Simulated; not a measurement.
# SbRu: one candidate structure, part 4 of 4

Aim: relax SbRu from this start, structure reported for this formula (Pnma, No. 62), and see where it ends.

DFT PBE, scalar-relativistic, plane waves, PAW.

**5. The same system, input altered**

Input file input.yaml:

```yaml
crystal:
  lattice:
    - [5.9050684598, 0.0, 0.0]
    - [0.0, 3.8639127434, 0.0]
    - [0.0, 0.0, 6.6130746929]
  atoms:
    - { symbol: Sb, position: [0.1998305933, 0.25, 0.5842062646] }
    - { symbol: Sb, position: [0.3001694067, 0.75, 0.0842062646] }
    - { symbol: Sb, position: [0.6998305933, 0.25, 0.9157937354] }
    - { symbol: Sb, position: [0.8001694067, 0.75, 0.4157937354] }
    - { symbol: Ru, position: [0.0059201466, 0.25, 0.2059895629] }
    - { symbol: Ru, position: [0.4940798534, 0.75, 0.7059895629] }
    - { symbol: Ru, position: [0.5059201466, 0.25, 0.2940104371] }
    - { symbol: Ru, position: [0.9940798534, 0.75, 0.7940104371] }
basis:
  ecutwfc: 420
kpoints:
  mp_grid: { grid: [1, 1, 1] }
hamiltonian:
  xc: pbe
scf:
  occupations: { method: gaussian, width: 0.1 }
  max_iter: 50
output:
  forces: true
  eigenvalues: true
  stress: true
```

Started as:

```console
$ dft run input.yaml --threads 1 --pin off --max-ram 2560MiB --backend cpu --events-out ev --progress --plain --runs-dir out
```

Standard output, cut to the lines that bear on the results:

```text
Warning: RAYON_NUM_THREADS=1 ignored (pool sized by the plan → 1); use --threads N
[...]
Pseudopotentials: kind: paw
Pseudopotential: Sb, paw, valence charge 15, recommended cutoff 420 eV (normal), Sb.paw
Pseudopotential: Ru, paw, valence charge 16, recommended cutoff 420 eV (normal), Ru.paw
Functional definition: PBE
[...]
Crystal: 8 atoms, lattice volume = 150.888 Å³
[...]
  atom   4  Sb     0.03625535    -0.00000000    -0.16747014
  atom   5  Ru    -0.37688888    -0.00000000    -0.41006604
  atom   6  Ru     0.37688888    -0.00000000    -0.41006604
  atom   7  Ru    -0.37688888     0.00000000     0.41006604
  atom   8  Ru     0.37688888     0.00000000     0.41006604
[...]
--- Stress (GPa, compression-positive) ---
      -19.899711       0.000000       0.000000
        0.000000       5.115068       0.000000
        0.000000       0.000000      11.748123
  P = ⅓ Tr σ = -1.0122 GPa (-10.122 kbar)
--- Band table (eV) ---
[...]
```

Wall time 1.3 s (1 thread of Arm Neoverse V1, shared host); peak memory 0.31 GiB.

**6. Can this result be trusted?**

This run ends as converged. That alone doesn't make the input a sound one.

The suspect setting: kpoints.mp_grid.grid is [1, 1, 1]. The zone is sampled at a single point, which suits only large cells or molecules.

The way back: set kpoints.mp_grid.grid to [6, 10, 6].

```csv
run,ending,energy change,pressure (GPa),gap (eV),force (eV/Å),cycles,time
step 4,converged,0,0.0,0.00,0.00,-,7.3 min
altered,converged,+260.3 meV/atom,-1.0,0.13,0.56,8,1.3 s
```

Changing the k-point mesh moves the energy by +260.3 meV/atom, and the pressure goes from 0.0 to -1.0 GPa, the mesh shows a spacing of 0.13 eV at the Fermi level, which on a coarse mesh need not be a gap and the largest force goes from 0.00 to 0.56 eV/Å. The energy is not variational in the mesh, so the sign tells nothing. A gap read on a mesh depends on which points the mesh holds, and a coarse mesh shifts the density too.

**7. Results**

The summary covers parts 1 to 4. Changes of volume or cell count from the first structure of part 1.

Formation energies count from the elements, computed with the same settings in runs not shown here.

| quantity | value |
| --- | --- |
| cell | a = 5.905 Å, b = 3.864 Å, c = 6.613 Å, α = 90.00°, β = 90.00°, γ = 90.00° |
| space group | Pnma (No. 62) |
| volume | 18.86 Å³/atom |
| gap on the mesh | none (metal) |
| formation energy from the elements | -0.092 eV/atom |

**Reading.** The space group stayed Pnma, and from the first guess the volume went from 18.15 to 18.86 Å³/atom. With -0.09 eV/atom it lies under the elements, which doesn't yet make it stable against other compounds of them. Spin-orbit coupling is left out for Sb.
